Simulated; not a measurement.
# InH₂− (singlet): wB97M-V, B2PLYP over a scan of the distance In1–H3, def2-SVPD

Aim: run InH₂− (singlet) with these functionals over a scan of the distance In1–H3, and hold them against the top wave-function level at the same points.

The runs use an electronic-structure code, Gaussian basis; def2-SVPD, all electrons in the functionals, frozen cores in the correlation of double hybrids and RPA.

To be run: wB97M-V, B2PLYP, at 1.478 Å; 1.671 Å; 1.886 Å; 2.119 Å; 2.307 Å; 2.584 Å; 2.994 Å; 3.543 Å; 4.171 Å; 5.083 Å; 6.566 Å.

**1. The geometry**

The geometry derives from a PBE0/def2-TZVPD stationary point (not a proven minimum). One bond is set to the value named and the two fragments are kept rigid. No spin-orbit coupling is included. Elements past krypton take def2 core potentials.

3 atoms, charge -1, spin multiplicity 1.

Atoms are counted from 1 here; the program's logs count them from 0.

Bond lengths: In1–H2 1.886 Å, In1–H3 1.886 Å. Angles: H2–In1–H3 92.7°.

Coordinates:

```xyz
3

In    0.0000   -0.0225    0.0000
H     0.0000    1.2795   -1.3648
H     0.0000    1.2795    1.3648
```

No dispersion term is added; wB97M-V holds VV10 nonlocal correlation.

The geometry shown and the zero of energy belong to the point 1.886 Å. The yardstick, FCI, and other wave-function levels (R restricted, U unrestricted, valence and pair active spaces) come from earlier runs.

**2. wB97M-V, 1.478 Å**

in.yaml reads:

```yaml
crystal:
  periodic: [false, false, false]
  atoms:
    - {symbol: In, position_ang: [0.000000, -0.020033, 0.002548]}
    - {symbol: H, position_ang: [0.000000, 1.281887, -1.362248]}
    - {symbol: H, position_ang: [0.000000, 1.000143, 1.071998]}
basis:
  gaussian: {orbitals: def2-SVPD}
total_charge: -1
magnetization: {spin_polarized: true, initial_magnetization: 0}
hamiltonian: {xc: {name: wB97M-V}}
output: {forces: true, orbitals: {seedname: orbitals}}
```

Launch:

```
dft run in.yaml --threads 1 --pin off --events-out ev --progress --plain --max-ram 4096MiB --backend cpu
```

Output, shortened:

```text
Functional definition: wB97M-V
  name "wB97M-V"
  cite "Mardirossian & Head-Gordon, J. Chem. Phys. 144, 214110 (2016) doi:10.1063/1.4952647"
  cite "Becke, J. Chem. Phys. 107, 8554 (1997) doi:10.1063/1.475007"
  cite "Vydrov & Van Voorhis, J. Chem. Phys. 133, 244103 (2010) doi:10.1063/1.3521275"
  # Of w^i u^j: cxij and so on, Table III.
[...]
  gx(w, u) = 1 - cx + cx01*u + cx10*w
  gss(w, u) = css00 + css04*u^4 + css10*w + css20*w^2 + css43*w^4*u^3
  gos(w, u) = cos00 + cos10*w + (cos20 + cos21*u)*w^2 + (cos60 + cos61*u)*w^6
[...]
      + integral(e_c_pw_mod_opposite_spin*gos(b97_w_opposite, b97_u_opposite)) + vv10(b, c)
584 factors; integrals over basis functions are off by at most 2.6e-4 eV
198 factors; integrals over basis functions are off by at most 2.6e-5 eV
[...]
mean field -5203.14231970 eV, -191.2119534325 hartree, gradient 3.4e-5 eV, S^2 0.000000; 1 other end points of the search recorded, 0 dependent functions left out
[...]
reference -5203.14236711 eV, -191.2119551746 hartree; 12, 12 occupied and 36, 36 virtual orbitals, 584 factors
Total energy: -5203.14236711 eV, -191.2119551746 hartree
Atom 0 at     0.000000    -0.020033     0.002548 Å, force    -0.000000    -4.226349    -4.521630 eV/Å
Atom 1 at     0.000000     1.281887    -1.362248 Å, force    -0.000000    -0.035052    -0.027222 eV/Å
Atom 2 at     0.000000     1.000143     1.071998 Å, force     0.000000     4.261401     4.548852 eV/Å
Dipole moment:    -0.000000     0.068621     0.312156 e Å
```

Wall time 5 s (1 thread of AMD EPYC 7R13, shared host).

From the report: ⟨S²⟩ of the determinant 0.000 (pure singlet: 0.00).

**3. wB97M-V, 1.671 Å**

in.yaml reads:

```yaml
crystal:
  periodic: [false, false, false]
  atoms:
    - {symbol: In, position_ang: [0.000000, -0.021182, 0.001343]}
    - {symbol: H, position_ang: [0.000000, 1.280738, -1.363453]}
    - {symbol: H, position_ang: [0.000000, 1.132211, 1.210444]}
basis:
  gaussian: {orbitals: def2-SVPD}
total_charge: -1
magnetization: {spin_polarized: true, initial_magnetization: 0}
hamiltonian: {xc: {name: wB97M-V}}
output: {orbitals: {seedname: orbitals}}
```

Same command.

Output, shortened:

```text
Functional definition: wB97M-V
  name "wB97M-V"
  cite "Mardirossian & Head-Gordon, J. Chem. Phys. 144, 214110 (2016) doi:10.1063/1.4952647"
  cite "Becke, J. Chem. Phys. 107, 8554 (1997) doi:10.1063/1.475007"
  cite "Vydrov & Van Voorhis, J. Chem. Phys. 133, 244103 (2010) doi:10.1063/1.3521275"
  # Of w^i u^j: cxij and so on, Table III.
[...]
  gx(w, u) = 1 - cx + cx01*u + cx10*w
  gss(w, u) = css00 + css04*u^4 + css10*w + css20*w^2 + css43*w^4*u^3
  gos(w, u) = cos00 + cos10*w + (cos20 + cos21*u)*w^2 + (cos60 + cos61*u)*w^6
[...]
      + integral(e_c_pw_mod_opposite_spin*gos(b97_w_opposite, b97_u_opposite)) + vv10(b, c)
584 factors; integrals over basis functions are off by at most 2.7e-4 eV
198 factors; integrals over basis functions are off by at most 2.6e-5 eV
[...]
mean field -5203.89372262 eV, -191.2395669803 hartree, gradient 3.6e-5 eV, S^2 0.000000; 1 other end points of the search recorded, 0 dependent functions left out
reference -5203.89376834 eV, -191.2395686607 hartree; 12, 12 occupied and 36, 36 virtual orbitals, 584 factors
Total energy: -5203.89376834 eV, -191.2395686607 hartree
```

Run time: 4.2 s. Hardware: 1 thread of AMD EPYC 7R13, shared host.

From the report: ⟨S²⟩ of the determinant 0.000 (pure singlet: 0.00).

**4. wB97M-V, 1.886 Å**

in.yaml reads:

```yaml
crystal:
  periodic: [false, false, false]
  atoms:
    - {symbol: In, position_ang: [0.000000, -0.022464, 0.000000]}
    - {symbol: H, position_ang: [0.000000, 1.279456, -1.364797]}
    - {symbol: H, position_ang: [0.000000, 1.279454, 1.364798]}
basis:
  gaussian: {orbitals: def2-SVPD}
total_charge: -1
magnetization: {spin_polarized: true, initial_magnetization: 0}
hamiltonian: {xc: {name: wB97M-V}}
output: {forces: true, orbitals: {seedname: orbitals}}
```

The command is unchanged.

Output, shortened:

```text
Functional definition: wB97M-V
  name "wB97M-V"
  cite "Mardirossian & Head-Gordon, J. Chem. Phys. 144, 214110 (2016) doi:10.1063/1.4952647"
  cite "Becke, J. Chem. Phys. 107, 8554 (1997) doi:10.1063/1.475007"
  cite "Vydrov & Van Voorhis, J. Chem. Phys. 133, 244103 (2010) doi:10.1063/1.3521275"
  # Of w^i u^j: cxij and so on, Table III.
[...]
  gx(w, u) = 1 - cx + cx01*u + cx10*w
  gss(w, u) = css00 + css04*u^4 + css10*w + css20*w^2 + css43*w^4*u^3
  gos(w, u) = cos00 + cos10*w + (cos20 + cos21*u)*w^2 + (cos60 + cos61*u)*w^6
[...]
      + integral(e_c_pw_mod_opposite_spin*gos(b97_w_opposite, b97_u_opposite)) + vv10(b, c)
584 factors; integrals over basis functions are off by at most 2.7e-4 eV
198 factors; integrals over basis functions are off by at most 2.6e-5 eV
[...]
mean field -5204.08282079 eV, -191.2465162101 hartree, gradient 4.0e-5 eV, S^2 0.000000; 1 other end points of the search recorded, 0 dependent functions left out
[...]
reference -5204.08286488 eV, -191.2465178304 hartree; 12, 12 occupied and 36, 36 virtual orbitals, 584 factors
Total energy: -5204.08286488 eV, -191.2465178304 hartree
Atom 0 at     0.000000    -0.022464     0.000000 Å, force    -0.000000    -0.011046    -0.000000 eV/Å
Atom 1 at     0.000000     1.279456    -1.364797 Å, force    -0.000000     0.005523     0.028004 eV/Å
Atom 2 at     0.000000     1.279454     1.364798 Å, force     0.000000     0.005523    -0.028004 eV/Å
Dipole moment:     0.000000    -0.268631    -0.000000 e Å
```

It took 5 s on 1 thread of AMD EPYC 7R13, shared host.

From the report: ⟨S²⟩ of the determinant 0.000 (pure singlet: 0.00).

**5. wB97M-V, 2.119 Å**

in.yaml reads:

```yaml
crystal:
  periodic: [false, false, false]
  atoms:
    - {symbol: In, position_ang: [0.000000, -0.023850, -0.001453]}
    - {symbol: H, position_ang: [0.000000, 1.278070, -1.366249]}
    - {symbol: H, position_ang: [0.000000, 1.438771, 1.531811]}
basis:
  gaussian: {orbitals: def2-SVPD}
total_charge: -1
magnetization: {spin_polarized: true, initial_magnetization: 0}
hamiltonian: {xc: {name: wB97M-V}}
output: {orbitals: {seedname: orbitals}}
```

Same command.

Output, shortened:

```text
Functional definition: wB97M-V
  name "wB97M-V"
  cite "Mardirossian & Head-Gordon, J. Chem. Phys. 144, 214110 (2016) doi:10.1063/1.4952647"
  cite "Becke, J. Chem. Phys. 107, 8554 (1997) doi:10.1063/1.475007"
  cite "Vydrov & Van Voorhis, J. Chem. Phys. 133, 244103 (2010) doi:10.1063/1.3521275"
  # Of w^i u^j: cxij and so on, Table III.
[...]
  gx(w, u) = 1 - cx + cx01*u + cx10*w
  gss(w, u) = css00 + css04*u^4 + css10*w + css20*w^2 + css43*w^4*u^3
  gos(w, u) = cos00 + cos10*w + (cos20 + cos21*u)*w^2 + (cos60 + cos61*u)*w^6
[...]
      + integral(e_c_pw_mod_opposite_spin*gos(b97_w_opposite, b97_u_opposite)) + vv10(b, c)
584 factors; integrals over basis functions are off by at most 2.9e-4 eV
198 factors; integrals over basis functions are off by at most 2.6e-5 eV
[...]
mean field -5203.95870578 eV, -191.2419550675 hartree, gradient 3.8e-5 eV, S^2 0.000000; 1 other end points of the search recorded, 0 dependent functions left out
reference -5203.95874938 eV, -191.2419566699 hartree; 12, 12 occupied and 36, 36 virtual orbitals, 584 factors
Total energy: -5203.95874938 eV, -191.2419566699 hartree
```

Run time: 3.9 s. Hardware: 1 thread of AMD EPYC 7R13, shared host.

From the report: ⟨S²⟩ of the determinant 0.000 (pure singlet: 0.00).

From 1.886 Å: +0.124 eV.

**6. wB97M-V, 2.307 Å**

in.yaml reads:

```yaml
crystal:
  periodic: [false, false, false]
  atoms:
    - {symbol: In, position_ang: [0.000000, -0.024970, -0.002627]}
    - {symbol: H, position_ang: [0.000000, 1.276950, -1.367423]}
    - {symbol: H, position_ang: [0.000000, 1.567417, 1.666671]}
basis:
  gaussian: {orbitals: def2-SVPD}
total_charge: -1
magnetization: {spin_polarized: true, initial_magnetization: 0}
hamiltonian: {xc: {name: wB97M-V}}
output: {orbitals: {seedname: orbitals}}
```

The command is unchanged.

Output, shortened:

```text
Functional definition: wB97M-V
  name "wB97M-V"
  cite "Mardirossian & Head-Gordon, J. Chem. Phys. 144, 214110 (2016) doi:10.1063/1.4952647"
  cite "Becke, J. Chem. Phys. 107, 8554 (1997) doi:10.1063/1.475007"
  cite "Vydrov & Van Voorhis, J. Chem. Phys. 133, 244103 (2010) doi:10.1063/1.3521275"
  # Of w^i u^j: cxij and so on, Table III.
[...]
  gx(w, u) = 1 - cx + cx01*u + cx10*w
  gss(w, u) = css00 + css04*u^4 + css10*w + css20*w^2 + css43*w^4*u^3
  gos(w, u) = cos00 + cos10*w + (cos20 + cos21*u)*w^2 + (cos60 + cos61*u)*w^6
[...]
      + integral(e_c_pw_mod_opposite_spin*gos(b97_w_opposite, b97_u_opposite)) + vv10(b, c)
584 factors; integrals over basis functions are off by at most 3.0e-4 eV
198 factors; integrals over basis functions are off by at most 2.6e-5 eV
[...]
mean field -5203.76329978 eV, -191.2347740294 hartree, gradient 4.3e-5 eV, S^2 0.000000; 1 other end points of the search recorded, 0 dependent functions left out
reference -5203.76334448 eV, -191.2347756721 hartree; 12, 12 occupied and 36, 36 virtual orbitals, 584 factors
Total energy: -5203.76334448 eV, -191.2347756721 hartree
```

It took 4 s on 1 thread of AMD EPYC 7R13, shared host.

From the report: ⟨S²⟩ of the determinant 0.000 (pure singlet: 0.00).

From 1.886 Å: +0.320 eV.

**7. wB97M-V, 2.584 Å**

in.yaml reads:

```yaml
crystal:
  periodic: [false, false, false]
  atoms:
    - {symbol: In, position_ang: [0.000000, -0.026619, -0.004356]}
    - {symbol: H, position_ang: [0.000000, 1.275301, -1.369152]}
    - {symbol: H, position_ang: [0.000000, 1.756964, 1.865373]}
basis:
  gaussian: {orbitals: def2-SVPD}
total_charge: -1
magnetization: {spin_polarized: true, initial_magnetization: 0}
hamiltonian: {xc: {name: wB97M-V}}
output: {forces: true, orbitals: {seedname: orbitals}}
```

The command is unchanged.

Output, shortened:

```text
Functional definition: wB97M-V
  name "wB97M-V"
  cite "Mardirossian & Head-Gordon, J. Chem. Phys. 144, 214110 (2016) doi:10.1063/1.4952647"
  cite "Becke, J. Chem. Phys. 107, 8554 (1997) doi:10.1063/1.475007"
  cite "Vydrov & Van Voorhis, J. Chem. Phys. 133, 244103 (2010) doi:10.1063/1.3521275"
  # Of w^i u^j: cxij and so on, Table III.
[...]
  gx(w, u) = 1 - cx + cx01*u + cx10*w
  gss(w, u) = css00 + css04*u^4 + css10*w + css20*w^2 + css43*w^4*u^3
  gos(w, u) = cos00 + cos10*w + (cos20 + cos21*u)*w^2 + (cos60 + cos61*u)*w^6
[...]
      + integral(e_c_pw_mod_opposite_spin*gos(b97_w_opposite, b97_u_opposite)) + vv10(b, c)
584 factors; integrals over basis functions are off by at most 2.7e-4 eV
198 factors; integrals over basis functions are off by at most 2.6e-5 eV
[...]
mean field -5203.43673012 eV, -191.2227728157 hartree, gradient 5.1e-5 eV, S^2 0.000000; 1 other end points of the search recorded, 0 dependent functions left out
[...]
reference -5203.43677807 eV, -191.2227745778 hartree; 12, 12 occupied and 36, 36 virtual orbitals, 584 factors
Total energy: -5203.43677807 eV, -191.2227745778 hartree
Atom 0 at     0.000000    -0.026619    -0.004356 Å, force     0.000000     0.788730     0.814856 eV/Å
Atom 1 at     0.000000     1.275301    -1.369152 Å, force     0.000000     0.002986     0.064407 eV/Å
Atom 2 at     0.000000     1.756964     1.865373 Å, force    -0.000000    -0.791716    -0.879263 eV/Å
Dipole moment:     0.000000    -0.883862    -0.616494 e Å
```

It took 4.3 s on 1 thread of AMD EPYC 7R13, shared host.

From the report: ⟨S²⟩ of the determinant 0.000 (pure singlet: 0.00).

From 1.886 Å: +0.646 eV.

**8. wB97M-V, 2.994 Å**

in.yaml reads:

```yaml
crystal:
  periodic: [false, false, false]
  atoms:
    - {symbol: In, position_ang: [0.000000, -0.029060, -0.006916]}
    - {symbol: H, position_ang: [0.000000, 1.272860, -1.371712]}
    - {symbol: H, position_ang: [0.000000, 2.037521, 2.159481]}
basis:
  gaussian: {orbitals: def2-SVPD}
total_charge: -1
magnetization: {spin_polarized: true, initial_magnetization: 0}
hamiltonian: {xc: {name: wB97M-V}}
output: {forces: true, orbitals: {seedname: orbitals}}
```

The command is unchanged.

Output, shortened:

```text
Functional definition: wB97M-V
  name "wB97M-V"
  cite "Mardirossian & Head-Gordon, J. Chem. Phys. 144, 214110 (2016) doi:10.1063/1.4952647"
  cite "Becke, J. Chem. Phys. 107, 8554 (1997) doi:10.1063/1.475007"
  cite "Vydrov & Van Voorhis, J. Chem. Phys. 133, 244103 (2010) doi:10.1063/1.3521275"
  # Of w^i u^j: cxij and so on, Table III.
[...]
  gx(w, u) = 1 - cx + cx01*u + cx10*w
  gss(w, u) = css00 + css04*u^4 + css10*w + css20*w^2 + css43*w^4*u^3
  gos(w, u) = cos00 + cos10*w + (cos20 + cos21*u)*w^2 + (cos60 + cos61*u)*w^6
[...]
      + integral(e_c_pw_mod_opposite_spin*gos(b97_w_opposite, b97_u_opposite)) + vv10(b, c)
584 factors; integrals over basis functions are off by at most 2.7e-4 eV
198 factors; integrals over basis functions are off by at most 2.6e-5 eV
[...]
mean field -5202.97866690 eV, -191.2059393030 hartree, gradient 6.4e-5 eV, S^2 0.000000; 2 other end points of the search recorded, 0 dependent functions left out
[...]
reference -5202.97872017 eV, -191.2059412607 hartree; 12, 12 occupied and 36, 36 virtual orbitals, 584 factors
Total energy: -5202.97872017 eV, -191.2059412607 hartree
Atom 0 at     0.000000    -0.029060    -0.006916 Å, force    -0.000000     0.721959     0.685352 eV/Å
Atom 1 at     0.000000     1.272860    -1.371712 Å, force    -0.000000    -0.024718     0.079053 eV/Å
Atom 2 at     0.000000     2.037521     2.159481 Å, force    -0.000000    -0.697240    -0.764405 eV/Å
Dipole moment:     0.000000    -1.217317    -0.967480 e Å
```

It took 4.6 s on 1 thread of AMD EPYC 7R13, shared host.

From the report: ⟨S²⟩ of the determinant 0.000 (pure singlet: 0.00).

From 1.886 Å: +1.104 eV.

**9. wB97M-V, 3.543 Å**

in.yaml reads:

```yaml
crystal:
  periodic: [false, false, false]
  atoms:
    - {symbol: In, position_ang: [0.000000, -0.032330, -0.010343]}
    - {symbol: H, position_ang: [0.000000, 1.269590, -1.375139]}
    - {symbol: H, position_ang: [0.000000, 2.413195, 2.553299]}
basis:
  gaussian: {orbitals: def2-SVPD}
total_charge: -1
magnetization: {spin_polarized: true, initial_magnetization: 0}
hamiltonian: {xc: {name: wB97M-V}}
output: {orbitals: {seedname: orbitals}}
```

The command is unchanged.

Output, shortened:

```text
Functional definition: wB97M-V
  name "wB97M-V"
  cite "Mardirossian & Head-Gordon, J. Chem. Phys. 144, 214110 (2016) doi:10.1063/1.4952647"
  cite "Becke, J. Chem. Phys. 107, 8554 (1997) doi:10.1063/1.475007"
  cite "Vydrov & Van Voorhis, J. Chem. Phys. 133, 244103 (2010) doi:10.1063/1.3521275"
  # Of w^i u^j: cxij and so on, Table III.
[...]
  gx(w, u) = 1 - cx + cx01*u + cx10*w
  gss(w, u) = css00 + css04*u^4 + css10*w + css20*w^2 + css43*w^4*u^3
  gos(w, u) = cos00 + cos10*w + (cos20 + cos21*u)*w^2 + (cos60 + cos61*u)*w^6
[...]
      + integral(e_c_pw_mod_opposite_spin*gos(b97_w_opposite, b97_u_opposite)) + vv10(b, c)
584 factors; integrals over basis functions are off by at most 2.7e-4 eV
198 factors; integrals over basis functions are off by at most 2.8e-5 eV
[...]
mean field -5202.47502691 eV, -191.1874308747 hartree, gradient 2.4e-5 eV, S^2 0.000000; 2 other end points of the search recorded, 0 dependent functions left out
reference -5202.47508485 eV, -191.1874330041 hartree; 12, 12 occupied and 36, 36 virtual orbitals, 584 factors
Total energy: -5202.47508485 eV, -191.1874330041 hartree
```

Run time: 4.5 s. Hardware: 1 thread of AMD EPYC 7R13, shared host.

From the report: ⟨S²⟩ of the determinant 0.000 (pure singlet: 0.00).

From 1.886 Å: +1.608 eV.

**10. wB97M-V, 4.171 Å**

in.yaml reads:

```yaml
crystal:
  periodic: [false, false, false]
  atoms:
    - {symbol: In, position_ang: [0.000000, -0.036069, -0.014263]}
    - {symbol: H, position_ang: [0.000000, 1.265851, -1.379059]}
    - {symbol: H, position_ang: [0.000000, 2.842926, 3.003787]}
basis:
  gaussian: {orbitals: def2-SVPD}
total_charge: -1
magnetization: {spin_polarized: true, initial_magnetization: 0}
hamiltonian: {xc: {name: wB97M-V}}
output: {forces: true, orbitals: {seedname: orbitals}}
```

Launched as before.

Output, shortened:

```text
Functional definition: wB97M-V
  name "wB97M-V"
  cite "Mardirossian & Head-Gordon, J. Chem. Phys. 144, 214110 (2016) doi:10.1063/1.4952647"
  cite "Becke, J. Chem. Phys. 107, 8554 (1997) doi:10.1063/1.475007"
  cite "Vydrov & Van Voorhis, J. Chem. Phys. 133, 244103 (2010) doi:10.1063/1.3521275"
  # Of w^i u^j: cxij and so on, Table III.
[...]
  gx(w, u) = 1 - cx + cx01*u + cx10*w
  gss(w, u) = css00 + css04*u^4 + css10*w + css20*w^2 + css43*w^4*u^3
  gos(w, u) = cos00 + cos10*w + (cos20 + cos21*u)*w^2 + (cos60 + cos61*u)*w^6
[...]
      + integral(e_c_pw_mod_opposite_spin*gos(b97_w_opposite, b97_u_opposite)) + vv10(b, c)
584 factors; integrals over basis functions are off by at most 2.7e-4 eV
198 factors; integrals over basis functions are off by at most 4.1e-5 eV
[...]
mean field -5202.02763673 eV, -191.1709895889 hartree, gradient 3.2e-6 eV, S^2 0.000000; 4 other end points of the search recorded, 0 dependent functions left out
[...]
reference -5202.02769193 eV, -191.1709916174 hartree; 12, 12 occupied and 36, 36 virtual orbitals, 584 factors
Total energy: -5202.02769193 eV, -191.1709916174 hartree
Atom 0 at     0.000000    -0.036069    -0.014263 Å, force     0.000000     0.533221     0.338935 eV/Å
Atom 1 at     0.000000     1.265851    -1.379059 Å, force    -0.000000    -0.103524     0.113989 eV/Å
Atom 2 at     0.000000     2.842926     3.003787 Å, force     0.000000    -0.429697    -0.452924 eV/Å
Dipole moment:     0.000000    -2.062282    -1.877297 e Å
```

Wall time 7 s (1 thread of AMD EPYC 7R13, shared host).

From the report: ⟨S²⟩ of the determinant 0.000 (pure singlet: 0.00).

From 1.886 Å: +2.055 eV.

**11. wB97M-V, 5.083 Å**

in.yaml reads:

```yaml
crystal:
  periodic: [false, false, false]
  atoms:
    - {symbol: In, position_ang: [0.000000, -0.041500, -0.019956]}
    - {symbol: H, position_ang: [0.000000, 1.260420, -1.384752]}
    - {symbol: H, position_ang: [0.000000, 3.466996, 3.657998]}
basis:
  gaussian: {orbitals: def2-SVPD}
total_charge: -1
magnetization: {spin_polarized: true, initial_magnetization: 0}
hamiltonian: {xc: {name: wB97M-V}}
output: {forces: true, orbitals: {seedname: orbitals}}
```

The command is unchanged.

Output, shortened:

```text
Functional definition: wB97M-V
  name "wB97M-V"
  cite "Mardirossian & Head-Gordon, J. Chem. Phys. 144, 214110 (2016) doi:10.1063/1.4952647"
  cite "Becke, J. Chem. Phys. 107, 8554 (1997) doi:10.1063/1.475007"
  cite "Vydrov & Van Voorhis, J. Chem. Phys. 133, 244103 (2010) doi:10.1063/1.3521275"
  # Of w^i u^j: cxij and so on, Table III.
[...]
  gx(w, u) = 1 - cx + cx01*u + cx10*w
  gss(w, u) = css00 + css04*u^4 + css10*w + css20*w^2 + css43*w^4*u^3
  gos(w, u) = cos00 + cos10*w + (cos20 + cos21*u)*w^2 + (cos60 + cos61*u)*w^6
[...]
      + integral(e_c_pw_mod_opposite_spin*gos(b97_w_opposite, b97_u_opposite)) + vv10(b, c)
584 factors; integrals over basis functions are off by at most 2.7e-4 eV
198 factors; integrals over basis functions are off by at most 5.1e-5 eV
[...]
mean field -5201.59384816 eV, -191.1550481530 hartree, gradient 3.5e-6 eV, S^2 0.370449; 8 other end points of the search recorded, 0 dependent functions left out
[...]
reference -5201.59390838 eV, -191.1550503659 hartree; 12, 12 occupied and 36, 36 virtual orbitals, 584 factors
Total energy: -5201.59390838 eV, -191.1550503659 hartree
Atom 0 at     0.000000    -0.041500    -0.019956 Å, force     0.000000     0.307719     0.150775 eV/Å
Atom 1 at     0.000000     1.260420    -1.384752 Å, force     0.000000    -0.085865     0.076946 eV/Å
Atom 2 at     0.000000     3.466996     3.657998 Å, force    -0.000000    -0.221854    -0.227721 eV/Å
Dipole moment:     0.000000    -2.006619    -1.821773 e Å
```

It took 13 s on 1 thread of AMD EPYC 7R13, shared host.

From the report: ⟨S²⟩ of the determinant 0.370 (pure singlet: 0.00).

From 1.886 Å: +2.489 eV.

(Part 1 of 2 ends here.)
